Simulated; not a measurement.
# Molecular dynamics of Na7Eu4Sn2P8, charge -1

The input (input.yaml):

```yaml
accuracy: low
crystal:
  lattice:
    - [4.861833, -8.440647, 0.0]
    - [4.861833, 8.440647, 0.0]
    - [-0.237095, 0.0, 7.378856]
  atoms:
    - { symbol: Na, position: [0.069335, 0.532347, 0.880013] }
    - { symbol: Na, position: [0.133829, 0.276238, 0.186477] }
    - { symbol: Na, position: [0.712116, 0.864378, 0.223348] }
    - { symbol: Na, position: [0.148473, 0.863549, 0.208768] }
    - { symbol: Na, position: [0.864378, 0.712116, 0.723348] }
    - { symbol: Na, position: [0.276238, 0.133829, 0.686477] }
    - { symbol: Na, position: [0.863549, 0.148473, 0.708768] }
    - { symbol: Eu, position: [0.945329, 0.469266, 0.383758], spin: 7.0 }
    - { symbol: Eu, position: [0.516118, 0.466064, 0.374667], spin: 7.0 }
    - { symbol: Eu, position: [0.469266, 0.945329, 0.883758], spin: 7.0 }
    - { symbol: Eu, position: [0.466064, 0.516118, 0.874667], spin: 7.0 }
    - { symbol: Sn, position: [0.338688, 0.675726, 0.498387] }
    - { symbol: Sn, position: [0.675726, 0.338688, 0.998387] }
    - { symbol: P, position: [0.807345, 0.626967, 0.129633] }
    - { symbol: P, position: [0.373768, 0.18807, 0.089507] }
    - { symbol: P, position: [0.806283, 0.182144, 0.106869] }
    - { symbol: P, position: [0.18807, 0.373768, 0.589507] }
    - { symbol: P, position: [0.626967, 0.807345, 0.629633] }
    - { symbol: P, position: [0.182144, 0.806283, 0.606869] }
    - { symbol: P, position: [0.341273, 0.665052, 0.142376] }
    - { symbol: P, position: [0.665052, 0.341273, 0.642376] }
magnetization:
  spin_polarized: true
total_charge: -1
basis:
  ecutwfc: 420.0
kpoints:
  mp_grid: { grid: [1, 1, 1] }
hamiltonian:
  xc: pbesol
scf:
  occupations: { method: fermi_dirac, width: 0.05 }
  lower_state_search: "off"
md:
  timestep: 2
  n_steps: 120
  ensemble: nvt_nose_hoover
  temperature: 1200.0
  initial_velocities: maxwell_boltzmann
  seed: 332162
  nose_hoover: { tau: 200.0, chain_length: 5 }
```

Launched with:

```bash
$ dft run input.yaml --threads 2 --pin off --max-ram 5120MiB --backend cpu --events-out ev --progress --plain --runs-dir out
```

It starts from an unrelaxed structure (largest force component 0.60 eV/Å).

Output, in part (step lines):

```
md step     0: t =     0.00 fs  T =  1200.0 K  F+E_penalty+E_count = -62813.39499197 eV  E_kin = 3.102240 eV  conserved = -62810.29275200 eV  (42 SCF iters)
md step     1: t =     2.00 fs  T =  1200.3 K  F+E_penalty+E_count = -62813.39574963 eV  E_kin = 3.102976 eV  conserved = -62810.29277407 eV  (24 SCF iters)
md step     2: t =     4.00 fs  T =  1195.7 K  F+E_penalty+E_count = -62813.38390525 eV  E_kin = 3.091111 eV  conserved = -62810.29279452 eV  (20 SCF iters)
md step     3: t =     6.00 fs  T =  1186.1 K  F+E_penalty+E_count = -62813.35914403 eV  E_kin = 3.066338 eV  conserved = -62810.29280911 eV  (23 SCF iters)
md step     4: t =     8.00 fs  T =  1171.5 K  F+E_penalty+E_count = -62813.32129167 eV  E_kin = 3.028492 eV  conserved = -62810.29281250 eV  (20 SCF iters)
md step     5: t =    10.00 fs  T =  1151.8 K  F+E_penalty+E_count = -62813.27038744 eV  E_kin = 2.977624 eV  conserved = -62810.29280081 eV  (19 SCF iters)
md step     6: t =    12.00 fs  T =  1127.2 K  F+E_penalty+E_count = -62813.20676017 eV  E_kin = 2.914077 eV  conserved = -62810.29276786 eV  (21 SCF iters)
md step     7: t =    14.00 fs  T =  1098.0 K  F+E_penalty+E_count = -62813.13109996 eV  E_kin = 2.838559 eV  conserved = -62810.29270769 eV  (20 SCF iters)
[... lines left out ...]
```

The steps, from the saved trajectory:

```json
{"time (fs)": "0.0", "T (K)": "1200", "potential energy less start (eV)": "0.000", "conserved less start (meV/atom)": "0.00"}
{"time (fs)": "8.0", "T (K)": "1171", "potential energy less start (eV)": "0.074", "conserved less start (meV/atom)": "0.00"}
{"time (fs)": "16.0", "T (K)": "1065", "potential energy less start (eV)": "0.350", "conserved less start (meV/atom)": "0.01"}
{"time (fs)": "24.0", "T (K)": "904", "potential energy less start (eV)": "0.768", "conserved less start (meV/atom)": "0.03"}
{"time (fs)": "32.0", "T (K)": "748", "potential energy less start (eV)": "1.174", "conserved less start (meV/atom)": "0.06"}
{"time (fs)": "40.0", "T (K)": "652", "potential energy less start (eV)": "1.425", "conserved less start (meV/atom)": "0.07"}
{"time (fs)": "48.0", "T (K)": "624", "potential energy less start (eV)": "1.505", "conserved less start (meV/atom)": "0.05"}
{"time (fs)": "56.0", "T (K)": "631", "potential energy less start (eV)": "1.495", "conserved less start (meV/atom)": "0.03"}
{"time (fs)": "64.0", "T (K)": "639", "potential energy less start (eV)": "1.487", "conserved less start (meV/atom)": "0.02"}
{"time (fs)": "72.0", "T (K)": "627", "potential energy less start (eV)": "1.532", "conserved less start (meV/atom)": "0.02"}
{"time (fs)": "80.0", "T (K)": "594", "potential energy less start (eV)": "1.634", "conserved less start (meV/atom)": "0.03"}
{"time (fs)": "88.0", "T (K)": "553", "potential energy less start (eV)": "1.758", "conserved less start (meV/atom)": "0.04"}
{"time (fs)": "96.0", "T (K)": "529", "potential energy less start (eV)": "1.839", "conserved less start (meV/atom)": "0.05"}
{"time (fs)": "104.0", "T (K)": "531", "potential energy less start (eV)": "1.857", "conserved less start (meV/atom)": "0.05"}
{"time (fs)": "112.0", "T (K)": "561", "potential energy less start (eV)": "1.804", "conserved less start (meV/atom)": "0.05"}
{"time (fs)": "120.0", "T (K)": "611", "potential energy less start (eV)": "1.704", "conserved less start (meV/atom)": "0.04"}
{"time (fs)": "128.0", "T (K)": "666", "potential energy less start (eV)": "1.598", "conserved less start (meV/atom)": "0.03"}
{"time (fs)": "136.0", "T (K)": "708", "potential energy less start (eV)": "1.529", "conserved less start (meV/atom)": "0.03"}
{"time (fs)": "144.0", "T (K)": "730", "potential energy less start (eV)": "1.515", "conserved less start (meV/atom)": "0.03"}
{"time (fs)": "152.0", "T (K)": "739", "potential energy less start (eV)": "1.538", "conserved less start (meV/atom)": "0.03"}
{"time (fs)": "160.0", "T (K)": "744", "potential energy less start (eV)": "1.573", "conserved less start (meV/atom)": "0.04"}
{"time (fs)": "168.0", "T (K)": "749", "potential energy less start (eV)": "1.611", "conserved less start (meV/atom)": "0.04"}
{"time (fs)": "176.0", "T (K)": "757", "potential energy less start (eV)": "1.639", "conserved less start (meV/atom)": "0.04"}
{"time (fs)": "184.0", "T (K)": "767", "potential energy less start (eV)": "1.663", "conserved less start (meV/atom)": "0.03"}
{"time (fs)": "192.0", "T (K)": "762", "potential energy less start (eV)": "1.727", "conserved less start (meV/atom)": "0.03"}
{"time (fs)": "200.0", "T (K)": "726", "potential energy less start (eV)": "1.867", "conserved less start (meV/atom)": "0.03"}
{"time (fs)": "208.0", "T (K)": "669", "potential energy less start (eV)": "2.056", "conserved less start (meV/atom)": "0.05"}
{"time (fs)": "216.0", "T (K)": "624", "potential energy less start (eV)": "2.210", "conserved less start (meV/atom)": "0.07"}
{"time (fs)": "224.0", "T (K)": "624", "potential energy less start (eV)": "2.248", "conserved less start (meV/atom)": "0.07"}
{"time (fs)": "232.0", "T (K)": "670", "potential energy less start (eV)": "2.163", "conserved less start (meV/atom)": "0.06"}
{"time (fs)": "240.0", "T (K)": "734", "potential energy less start (eV)": "2.032", "conserved less start (meV/atom)": "0.04"}
```

The run went to its last step. The conserved energy stayed within 0.073 meV per atom of its start (net change 0.04 meV per atom), so the integration is sound. The mean temperature of the second half is 41 % below the set value. A run of 0.24 ps of so small a system gives no equilibrium averages. Limits of this set-up: coarse k mesh, low accuracy level, charged cell in a uniform background, uncorrected.

Mean squared displacements from the first frame to the last, about the centre of mass: Na 0.75 Å², Eu 0.10 Å², Sn 0.04 Å², P 0.36 Å².

Last frame:

```xyz
21
Lattice="4.8618 -8.4406 0.0000 4.8618 8.4406 0.0000 -0.2371 0.0000 7.3789" Properties=species:S:1:pos:R:3
Na 2.672 3.961 7.060
Na 1.554 0.964 1.300
Na 7.865 1.051 0.907
Na 4.999 5.549 2.003
Na 8.188 -1.845 6.429
Na 1.745 -1.517 3.999
Na 4.683 -6.245 4.660
Eu 6.759 -4.061 3.107
Eu 4.699 -0.433 2.655
Eu 6.829 4.020 6.284
Eu 4.187 0.715 6.397
Sn 4.753 2.739 3.760
Sn 4.786 -2.631 7.361
P 7.105 -1.645 1.732
P 2.897 -1.357 0.567
P 5.251 -5.126 0.079
P 2.308 1.494 3.840
P 6.625 1.281 5.133
P 4.691 5.144 4.705
P 5.474 2.629 1.389
P 4.441 -2.537 4.808
```

The run took 24 min on 2 threads of Arm Neoverse V2, on a shared host, peak memory 1 GiB.
